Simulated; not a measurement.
# C₂H₆S₂W: a short trajectory

Aim: follow C₂H₆S₂W for 20 steps with a Nosé-Hoover thermostat (1500 K) and see how far bonds stretch and how energy moves between motion and potential.

Computed with an electronic-structure code, Gaussian basis. Level: r2SCAN/def2-SVP with D4 dispersion.

1 further run of the same task is left out (for a known fault of the program). Runs told in other sessions of the task aren't counted.

### Step 1. The relaxed structure

The structure was relaxed beforehand with PBE0-D4 in a triple-zeta def2 set. W takes the def2 core potential; no spin-orbit term is included.

SMILES `[CH3][W]([CH3])(=[S])=[S]`, 11 atoms, charge 0, spin multiplicity 1.

Atoms are counted from 1 here; the program's logs count them from 0.

Bond lengths: C1–W2 2.092 Å, C1–H6 1.096 Å, C1–H7 1.093 Å, C1–H8 1.096 Å, W2–C3 2.092 Å, W2–S4 2.118 Å, W2–S5 2.119 Å, C3–H9 1.096 Å, C3–H10 1.093 Å, C3–H11 1.096 Å. Angles: W2–C1–H6 108.8°, W2–C1–H7 112.7°, W2–C1–H8 108.7°, H6–C1–H7 108.4°, H6–C1–H8 109.9°, H7–C1–H8 108.4°, C1–W2–C3 111.7°, C1–W2–S4 108.2°, C1–W2–S5 108.3°, C3–W2–S4 108.3°, C3–W2–S5 108.3°, S4–W2–S5 112.2°, W2–C3–H9 108.7°, W2–C3–H10 112.7°, W2–C3–H11 108.8°, H9–C3–H10 108.4°, H9–C3–H11 109.9°, H10–C3–H11 108.4°.

### Step 2. Dynamics

in.yaml reads:

```yaml
crystal:
  periodic: [false, false, false]
  atoms:
    - {symbol: C, position_ang: [-1.654711, 0.509090, 0.414609]}
    - {symbol: W, position_ang: [0.142861, 0.371975, -0.646091]}
    - {symbol: C, position_ang: [1.498886, -0.915540, 0.291310]}
    - {symbol: S, position_ang: [-0.281762, -0.399437, -2.572893]}
    - {symbol: S, position_ang: [1.011538, 2.302285, -0.731881]}
    - {symbol: H, position_ang: [-1.443430, 0.894388, 1.418805]}
    - {symbol: H, position_ang: [-2.377879, 1.173349, -0.064560]}
    - {symbol: H, position_ang: [-2.098022, -0.491084, 0.484728]}
    - {symbol: H, position_ang: [1.704087, -0.535739, 1.298993]}
    - {symbol: H, position_ang: [2.446734, -0.994894, -0.246358]}
    - {symbol: H, position_ang: [1.051707, -1.914393, 0.353348]}
basis:
  gaussian: {orbitals: def2-SVP}
magnetization: {spin_polarized: true, initial_magnetization: 0}
hamiltonian: {xc: {name: r2SCAN}, dispersion: d4}
md: {timestep: 2 fs, n_steps: 20, ensemble: nvt_nose_hoover, temperature: 1500, initial_velocities: maxwell_boltzmann, seed: 980}
```

Run with:

```sh
dft run in.yaml --threads 4 --pin off --events-out ev --progress --plain --max-ram 11315MiB
```

Log:

```text
Functional definition: r2SCAN
  name "r2SCAN"
  cite "Furness, Kaplan, Ning, Perdew & Sun, J. Phys. Chem. Lett. 11, 8208 (2020) doi:10.1021/acs.jpclett.0c02405"
  cite "Furness, Kaplan, Ning, Perdew & Sun, J. Phys. Chem. Lett. 11, 9248 (2020) doi:10.1021/acs.jpclett.0c03077"
  parent r2scan
  parameter k0 = 0.174
  parameter k1 = 0.065
  parameter a1 = 4.9479
  exchange = r2scan_x(k0 = k0, k1 = k1, a1 = a1)
  correlation = r2scan_c
1381 factors; their error is unknown
mean field evaluation 1: about -25649.9441 eV, gradient 4.8e1 eV
mean field evaluation 2: about -25627.9324 eV, gradient 7.4e1 eV
mean field evaluation 4: about -25661.3015 eV, gradient 3.9e0 eV
mean field evaluation 8: about -25661.3649 eV, gradient 1.3e-1 eV
mean field evaluation 16: about -25661.2857 eV, gradient 3.6e-4 eV
mean field -25661.28572003 eV, -943.0348563670 hartree, gradient 7.4e-5 eV, S^2 0.000000; 0 other end points of the search recorded, 0 dependent functions left out
the calculation of the forces begins
reference -25661.28574335 eV, -943.0348572238 hartree; 32, 32 occupied and 94, 94 virtual orbitals, 1381 factors
md step     0: t =     0.00 fs  T =  1500.0 K  F+E_penalty+E_count = -25661.36730347 eV  E_kin = 1.745010 eV  conserved = -25659.62229349 eV  (37 SCF iters)
these checks for a lower state are left out or cut short: starts, cluster_reference, orbital_swaps, neighbouring_geometries, increment
1381 factors; their error is unknown
mean field -25660.92397283 eV, -943.0215624027 hartree, gradient 1.9e-5 eV, S^2 0.000000; 0 other end points of the search recorded, 0 dependent functions left out
the calculation of the forces begins
reference -25660.92399598 eV, -943.0215632532 hartree; 32, 32 occupied and 94, 94 virtual orbitals, 1381 factors
md step     1: t =     2.00 fs  T =  1292.9 K  F+E_penalty+E_count = -25661.00554871 eV  E_kin = 1.504080 eV  conserved = -25659.50148993 eV  (43 SCF iters, 35 dispersion substeps)
these checks for a lower state are left out or cut short: starts, cluster_reference, orbital_swaps, neighbouring_geometries, increment
1381 factors; their error is unknown
mean field evaluation 32: about -25660.8545 eV, gradient 1.1e-4 eV
mean field -25660.85448747 eV, -943.0190088625 hartree, gradient 2.2e-5 eV, S^2 0.000000; 0 other end points of the search recorded, 0 dependent functions left out
the calculation of the forces begins
reference -25660.85451040 eV, -943.0190097054 hartree; 32, 32 occupied and 94, 94 virtual orbitals, 1381 factors
md step     2: t =     4.00 fs  T =  1194.4 K  F+E_penalty+E_count = -25660.93600730 eV  E_kin = 1.389522 eV  conserved = -25659.54667348 eV  (44 SCF iters, 35 dispersion substeps)
these checks for a lower state are left out or cut short: starts, cluster_reference, orbital_swaps, neighbouring_geometries, increment
1381 factors; their error is unknown
mean field -25660.79640612 eV, -943.0168744123 hartree, gradient 2.5e-5 eV, S^2 0.000000; 0 other end points of the search recorded, 0 dependent functions left out
the calculation of the forces begins
reference -25660.79642899 eV, -943.0168752528 hartree; 32, 32 occupied and 94, 94 virtual orbitals, 1381 factors
md step     3: t =     6.00 fs  T =  1133.3 K  F+E_penalty+E_count = -25660.87784067 eV  E_kin = 1.318433 eV  conserved = -25659.55997005 eV  (43 SCF iters, 35 dispersion substeps)
these checks for a lower state are left out or cut short: starts, cluster_reference, orbital_swaps, neighbouring_geometries, increment
1381 factors; their error is unknown
mean field -25660.48327428 eV, -943.0053670296 hartree, gradient 2.3e-5 eV, S^2 0.000000; 0 other end points of the search recorded, 0 dependent functions left out
the calculation of the forces begins
reference -25660.48329731 eV, -943.0053678759 hartree; 32, 32 occupied and 94, 94 virtual orbitals, 1381 factors
md step     4: t =     8.00 fs  T =   921.3 K  F+E_penalty+E_count = -25660.56474294 eV  E_kin = 1.071775 eV  conserved = -25659.49410124 eV  (47 SCF iters, 35 dispersion substeps)
these checks for a lower state are left out or cut short: starts, cluster_reference, orbital_swaps, neighbouring_geometries, increment
1381 factors; their error is unknown
mean field -25660.70227381 eV, -943.0134151136 hartree, gradient 2.0e-5 eV, S^2 0.000000; 0 other end points of the search recorded, 0 dependent functions left out
the calculation of the forces begins
reference -25660.70229684 eV, -943.0134159600 hartree; 32, 32 occupied and 94, 94 virtual orbitals, 1381 factors
md step     5: t =    10.00 fs  T =  1005.0 K  F+E_penalty+E_count = -25660.78369632 eV  E_kin = 1.169155 eV  conserved = -25659.61654432 eV  (46 SCF iters, 35 dispersion substeps)
these checks for a lower state are left out or cut short: starts, cluster_reference, orbital_swaps, neighbouring_geometries, increment
1381 factors; their error is unknown
mean field evaluation 64: about -25660.4721 eV, gradient 1.1e-4 eV
mean field -25660.47206608 eV, -943.0049551356 hartree, gradient 2.2e-5 eV, S^2 0.000000; 0 other end points of the search recorded, 0 dependent functions left out
the calculation of the forces begins
reference -25660.47208895 eV, -943.0049559764 hartree; 32, 32 occupied and 94, 94 virtual orbitals, 1381 factors
md step     6: t =    12.00 fs  T =   876.2 K  F+E_penalty+E_count = -25660.55343160 eV  E_kin = 1.019309 eV  conserved = -25659.53727290 eV  (45 SCF iters, 35 dispersion substeps)
these checks for a lower state are left out or cut short: starts, cluster_reference, orbital_swaps, neighbouring_geometries, increment
1381 factors; their error is unknown
mean field -25660.40269022 eV, -943.0024056200 hartree, gradient 2.4e-5 eV, S^2 0.000000; 0 other end points of the search recorded, 0 dependent functions left out
the calculation of the forces begins
reference -25660.40271294 eV, -943.0024064549 hartree; 32, 32 occupied and 94, 94 virtual orbitals, 1381 factors
md step     7: t =    14.00 fs  T =   805.2 K  F+E_penalty+E_count = -25660.48398252 eV  E_kin = 0.936738 eV  conserved = -25659.55174661 eV  (40 SCF iters, 35 dispersion substeps)
these checks for a lower state are left out or cut short: starts, cluster_reference, orbital_swaps, neighbouring_geometries, increment
1381 factors; their error is unknown
mean field -25660.48434246 eV, -943.0054062843 hartree, gradient 1.4e-5 eV, S^2 0.000000; 0 other end points of the search recorded, 0 dependent functions left out
the calculation of the forces begins
reference -25660.48436514 eV, -943.0054071181 hartree; 32, 32 occupied and 94, 94 virtual orbitals, 1381 factors
md step     8: t =    16.00 fs  T =   852.8 K  F+E_penalty+E_count = -25660.56557454 eV  E_kin = 0.992039 eV  conserved = -25659.57973063 eV  (41 SCF iters, 35 dispersion substeps)
these checks for a lower state are left out or cut short: starts, cluster_reference, orbital_swaps, neighbouring_geometries, increment
1381 factors; their error is unknown
mean field -25660.24682283 eV, -942.9966775989 hartree, gradient 2.0e-5 eV, S^2 0.000000; 0 other end points of the search recorded, 0 dependent functions left out
the calculation of the forces begins
reference -25660.24684560 eV, -942.9966784357 hartree; 32, 32 occupied and 94, 94 virtual orbitals, 1381 factors
md step     9: t =    18.00 fs  T =   692.5 K  F+E_penalty+E_count = -25660.32814032 eV  E_kin = 0.805626 eV  conserved = -25659.53060381 eV  (41 SCF iters, 35 dispersion substeps)
these checks for a lower state are left out or cut short: starts, cluster_reference, orbital_swaps, neighbouring_geometries, increment
1381 factors; their error is unknown
mean field -25660.43919422 eV, -943.0037471172 hartree, gradient 2.7e-5 eV, S^2 0.000000; 0 other end points of the search recorded, 0 dependent functions left out
the calculation of the forces begins
reference -25660.43921695 eV, -943.0037479526 hartree; 32, 32 occupied and 94, 94 virtual orbitals, 1381 factors
md step    10: t =    20.00 fs  T =   797.4 K  F+E_penalty+E_count = -25660.52049015 eV  E_kin = 0.927661 eV  conserved = -25659.60312532 eV  (40 SCF iters, 35 dispersion substeps)
these checks for a lower state are left out or cut short: starts, cluster_reference, orbital_swaps, neighbouring_geometries, increment
1381 factors; their error is unknown
mean field evaluation 96: about -25660.4362 eV, gradient 1.1e1 eV
mean field -25660.49704910 eV, -943.0058732447 hartree, gradient 1.9e-5 eV, S^2 0.000000; 0 other end points of the search recorded, 0 dependent functions left out
the calculation of the forces begins
reference -25660.49707173 eV, -943.0058740765 hartree; 32, 32 occupied and 94, 94 virtual orbitals, 1381 factors
md step    11: t =    22.00 fs  T =   876.7 K  F+E_penalty+E_count = -25660.57823258 eV  E_kin = 1.019868 eV  conserved = -25659.57151383 eV  (41 SCF iters, 35 dispersion substeps)
these checks for a lower state are left out or cut short: starts, cluster_reference, orbital_swaps, neighbouring_geometries, increment
1381 factors; their error is unknown
mean field -25660.43034865 eV, -943.0034220484 hartree, gradient 2.5e-5 eV, S^2 0.000000; 0 other end points of the search recorded, 0 dependent functions left out
the calculation of the forces begins
reference -25660.43037120 eV, -943.0034228772 hartree; 32, 32 occupied and 94, 94 virtual orbitals, 1381 factors
md step    12: t =    24.00 fs  T =   840.1 K  F+E_penalty+E_count = -25660.51140549 eV  E_kin = 0.977349 eV  conserved = -25659.55047912 eV  (40 SCF iters, 35 dispersion substeps)
these checks for a lower state are left out or cut short: starts, cluster_reference, orbital_swaps, neighbouring_geometries, increment
1381 factors; their error is unknown
mean field -25660.58393821 eV, -943.0090663609 hartree, gradient 7.3e-6 eV, S^2 0.000000; 0 other end points of the search recorded, 0 dependent functions left out
the calculation of the forces begins
reference -25660.58396079 eV, -943.0090671905 hartree; 32, 32 occupied and 94, 94 virtual orbitals, 1381 factors
md step    13: t =    26.00 fs  T =   929.4 K  F+E_penalty+E_count = -25660.66491440 eV  E_kin = 1.081195 eV  conserved = -25659.60389260 eV  (47 SCF iters, 35 dispersion substeps)
these checks for a lower state are left out or cut short: starts, cluster_reference, orbital_swaps, neighbouring_geometries, increment
1381 factors; their error is unknown
mean field -25660.38338601 eV, -943.0016962035 hartree, gradient 7.7e-6 eV, S^2 0.000000; 0 other end points of the search recorded, 0 dependent functions left out
the calculation of the forces begins
reference -25660.38340872 eV, -943.0016970379 hartree; 32, 32 occupied and 94, 94 virtual orbitals, 1381 factors
md step    14: t =    28.00 fs  T =   801.3 K  F+E_penalty+E_count = -25660.46440281 eV  E_kin = 0.932167 eV  conserved = -25659.55640592 eV  (48 SCF iters, 35 dispersion substeps)
these checks for a lower state are left out or cut short: starts, cluster_reference, orbital_swaps, neighbouring_geometries, increment
1381 factors; their error is unknown
mean field evaluation 128: about -25660.3729 eV, gradient 3.1e-1 eV
mean field -25660.37432414 eV, -943.0013631858 hartree, gradient 2.0e-5 eV, S^2 0.000000; 0 other end points of the search recorded, 0 dependent functions left out
the calculation of the forces begins
reference -25660.37434693 eV, -943.0013640233 hartree; 32, 32 occupied and 94, 94 virtual orbitals, 1381 factors
md step    15: t =    30.00 fs  T =   749.0 K  F+E_penalty+E_count = -25660.45532619 eV  E_kin = 0.871349 eV  conserved = -25659.61208181 eV  (42 SCF iters, 35 dispersion substeps)
these checks for a lower state are left out or cut short: starts, cluster_reference, orbital_swaps, neighbouring_geometries, increment
1381 factors; their error is unknown
mean field -25660.21490590 eV, -942.9955046736 hartree, gradient 2.5e-5 eV, S^2 0.000000; 0 other end points of the search recorded, 0 dependent functions left out
the calculation of the forces begins
reference -25660.21492864 eV, -942.9955055092 hartree; 32, 32 occupied and 94, 94 virtual orbitals, 1381 factors
md step    16: t =    32.00 fs  T =   654.4 K  F+E_penalty+E_count = -25660.29582015 eV  E_kin = 0.761233 eV  conserved = -25659.56660074 eV  (41 SCF iters, 35 dispersion substeps)
these checks for a lower state are left out or cut short: starts, cluster_reference, orbital_swaps, neighbouring_geometries, increment
1381 factors; their error is unknown
mean field -25660.07011663 eV, -942.9901837660 hartree, gradient 2.8e-5 eV, S^2 0.000000; 0 other end points of the search recorded, 0 dependent functions left out
the calculation of the forces begins
reference -25660.07013913 eV, -942.9901845929 hartree; 32, 32 occupied and 94, 94 virtual orbitals, 1381 factors
1381 factors; their error is unknown
mean field evaluation 160: about -25660.0700 eV, gradient 1.7e-1 eV
mean field -25660.07011663 eV, -942.9901837660 hartree, gradient 2.8e-5 eV, S^2 0.000000; 1 other end points of the search recorded, 0 dependent functions left out
the calculation of the forces begins
reference -25660.07013913 eV, -942.9901845929 hartree; 32, 32 occupied and 94, 94 virtual orbitals, 1381 factors
md step    17: t =    34.00 fs  T =   530.1 K  F+E_penalty+E_count = -25660.15098600 eV  E_kin = 0.616724 eV  conserved = -25659.56990301 eV  (41 SCF iters, 35 dispersion substeps)
these checks for a lower state are left out or cut short: starts, cluster_reference, orbital_swaps, neighbouring_geometries, increment
1381 factors; their error is unknown
mean field -25660.11571790 eV, -942.9918595816 hartree, gradient 2.9e-5 eV, S^2 0.000000; 0 other end points of the search recorded, 0 dependent functions left out
the calculation of the forces begins
reference -25660.11574017 eV, -942.9918604001 hartree; 32, 32 occupied and 94, 94 virtual orbitals, 1381 factors
md step    18: t =    36.00 fs  T =   541.1 K  F+E_penalty+E_count = -25660.19660167 eV  E_kin = 0.629462 eV  conserved = -25659.60640807 eV  (41 SCF iters, 35 dispersion substeps)
these checks for a lower state are left out or cut short: starts, cluster_reference, orbital_swaps, neighbouring_geometries, increment
1381 factors; their error is unknown
mean field -25659.92546054 eV, -942.9848677526 hartree, gradient 2.1e-5 eV, S^2 0.000000; 0 other end points of the search recorded, 0 dependent functions left out
the calculation of the forces begins
reference -25659.92548278 eV, -942.9848685699 hartree; 32, 32 occupied and 94, 94 virtual orbitals, 1381 factors
md step    19: t =    38.00 fs  T =   408.4 K  F+E_penalty+E_count = -25660.00648489 eV  E_kin = 0.475140 eV  conserved = -25659.57412597 eV  (41 SCF iters, 35 dispersion substeps)
these checks for a lower state are left out or cut short: starts, cluster_reference, orbital_swaps, neighbouring_geometries, increment
1381 factors; their error is unknown
mean field -25659.88490377 eV, -942.9833773187 hartree, gradient 1.4e-5 eV, S^2 0.000000; 0 other end points of the search recorded, 0 dependent functions left out
the calculation of the forces begins
reference -25659.88492600 eV, -942.9833781358 hartree; 32, 32 occupied and 94, 94 virtual orbitals, 1381 factors
1381 factors; their error is unknown
mean field evaluation 192: about -25659.8849 eV, gradient 1.6e-5 eV
mean field -25659.88490377 eV, -942.9833773187 hartree, gradient 1.6e-5 eV, S^2 0.000000; 1 other end points of the search recorded, 0 dependent functions left out
the calculation of the forces begins
reference -25659.88492600 eV, -942.9833781358 hartree; 32, 32 occupied and 94, 94 virtual orbitals, 1381 factors
md step    20: t =    40.00 fs  T =   345.0 K  F+E_penalty+E_count = -25659.96603743 eV  E_kin = 0.401402 eV  conserved = -25659.61047924 eV  (41 SCF iters, 35 dispersion substeps)
Total energy: -25659.96605966 eV, -942.9863597429 hartree
Atom 0 at    -1.618430    -0.092085     0.292452 Å, force    -1.072876     1.951639     0.211751 eV/Å
Atom 1 at     0.161111     0.403001    -0.670593 Å, force     1.252358    -0.308390     1.237071 eV/Å
Atom 2 at     1.357289    -0.738337     0.721733 Å, force    -3.401621    -0.534350     0.369133 eV/Å
Atom 3 at    -0.523357    -0.369803    -2.538408 Å, force     0.839083    -0.260627    -0.655747 eV/Å
Atom 4 at     1.219169     2.306786    -0.773840 Å, force    -1.091144    -0.304266     0.141634 eV/Å
Atom 5 at    -1.525572    -0.068500     1.386226 Å, force    -0.067685    -0.237999     0.122293 eV/Å
Atom 6 at    -2.403767     0.649647     0.045367 Å, force    -0.026842     0.264967     0.142472 eV/Å
Atom 7 at    -2.069510    -0.979886    -0.150485 Å, force     0.357446    -0.687956     0.228075 eV/Å
Atom 8 at     0.744693    -0.699361     1.760286 Å, force     1.272681     0.225808    -2.175583 eV/Å
Atom 9 at     2.385571    -0.724518     0.914334 Å, force     2.051050     0.586865     0.281215 eV/Å
Atom 10 at     1.158490    -1.738118     0.322350 Å, force    -0.112449    -0.695692     0.097686 eV/Å
Dipole moment:    -0.227270    -0.404723     0.542319 e Å
```

Wall time 3.1 min (4 threads of Arm Neoverse V1, shared host); peak memory 0.34 GiB.

### Step 3. Frames and traces

Step by step, with energies from the first frame:

```
time (fs)  T (K)  potential (meV)  conserved (meV)  C3–H10 (Å)
      0.0   1500              0.0             0.00       1.093
      2.0   1293            361.8           120.80       1.218
      4.0   1194            431.3            75.62       1.236
      6.0   1133            489.5            62.32       1.136
      8.0    921            802.6           128.19       1.006
     10.0   1005            583.6             5.75       1.062
     12.0    876            813.9            85.02       1.186
     14.0    805            883.3            70.55       1.223
     16.0    853            801.7            42.56       1.142
     18.0    693           1039.2            91.69       1.015
     20.0    797            846.8            19.17       1.046
     22.0    877            789.1            50.78       1.168
     24.0    840            855.9            71.81       1.210
     26.0    929            702.4            18.40       1.137
     28.0    801            902.9            65.89       1.021
     30.0    749            912.0            10.21       1.051
     32.0    654           1071.5            55.69       1.165
     34.0    530           1216.3            52.39       1.205
     36.0    541           1170.7            15.89       1.137
     38.0    408           1360.8            48.17       1.024
     40.0    345           1401.3            11.81       1.046
```

Positions (Å) and forces (eV/Å) at 40.0 fs:

```xyz
11

C    -1.618   -0.092    0.292   -1.073    1.952    0.212
W     0.161    0.403   -0.671    1.252   -0.308    1.237
C     1.357   -0.738    0.722   -3.402   -0.534    0.369
S    -0.523   -0.370   -2.538    0.839   -0.261   -0.656
S     1.219    2.307   -0.774   -1.091   -0.304    0.142
H    -1.526   -0.069    1.386   -0.068   -0.238    0.122
H    -2.404    0.650    0.045   -0.027    0.265    0.142
H    -2.070   -0.980   -0.150    0.357   -0.688    0.228
H     0.745   -0.699    1.760    1.273    0.226   -2.176
H     2.386   -0.725    0.914    2.051    0.587    0.281
H     1.158   -1.738    0.322   -0.112   -0.696    0.098
```

### Step 4. What came out

```
                              quantity                          value
                                length             20 steps of 2.0 fs
     temperature, first and last frame                    1500, 345 K
              temperature, second half  mean 679 K, from 345 to 929 K
                swing of the potential                       1401 meV
largest change of the conserved energy                     128.19 meV
                       range of C3–H10               1.006 to 1.236 Å
```

From 1500 K at the start the temperature swings between 345 and 1500 K: with 11 atoms it has no steady value yet; energy flows between kinetic and potential parts, and any thermostat adds or takes heat. The conserved energy moves by 128.19 meV, 9.1 % of the potential's swing: the step is long for the fastest motion. C3–H10 swings most, by 0.23 Å; no bond breaks. A run of 40 fs gives no averages.
